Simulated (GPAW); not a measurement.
## W3N4 in GPAW: the effect of target pressure

Crystal: W3N4.

```
CELL_PARAMETERS angstrom
4.12200 0.00000 0.00000
0.00000 4.12200 0.00000
0.00000 0.00000 4.12200
ATOMIC_POSITIONS crystal
W 0.50000 0.00000 0.50000
W 0.00000 0.50000 0.50000
W 0.50000 0.50000 0.00000
N 0.00000 0.00000 0.50000
N 0.00000 0.50000 0.00000
N 0.50000 0.00000 0.00000
N 0.50000 0.50000 0.50000
```

Alike in all runs:

* Program: GPAW 26.7.0
* Task: relaxation of cell and atoms
* Functional: PBEsol
* Potentials or basis: PAW data sets generated in the run's folder for this functional
* Cutoff: 800 eV
* Basis: pw
* k mesh: 5 × 5 × 5
* Occupations: fermi-dirac, width 0.05 eV
* Spin: no spin polarisation

Each run relaxes the cell or the atoms first.

```csv
target pressure,target pressure,relaxed volume (Å³/atom)
0 GPa,-,10.38
2 GPa,2 GPa,10.32
5 GPa,5 GPa,10.24
10 GPa,10 GPa,?
20 GPa,20 GPa,9.90
30 GPa,30 GPa,9.70
```

What does the run with target pressure 10 GPa give?

Relaxed volume 10.12 Å³/atom.

Worked out: In Murnaghan's law V^(-B') rises as a straight line in P. The other rows fit best with B' = 5.2, V0 = 10.38 Å³/atom and B0 = 372 GPa, which gives 10.12 Å³/atom at 10 GPa, against the run's 10.12.

Caveats: the real-space grid changes only in steps as the cell moves.

Cost: 6 timed runs behind this (PBEsol cell relaxation; inputs of 7 atoms) took 98 s to 2.3 min of wall time each (median 1.9 min), on one thread of Arm Neoverse V2. The hosts were shared, so the times are rough.
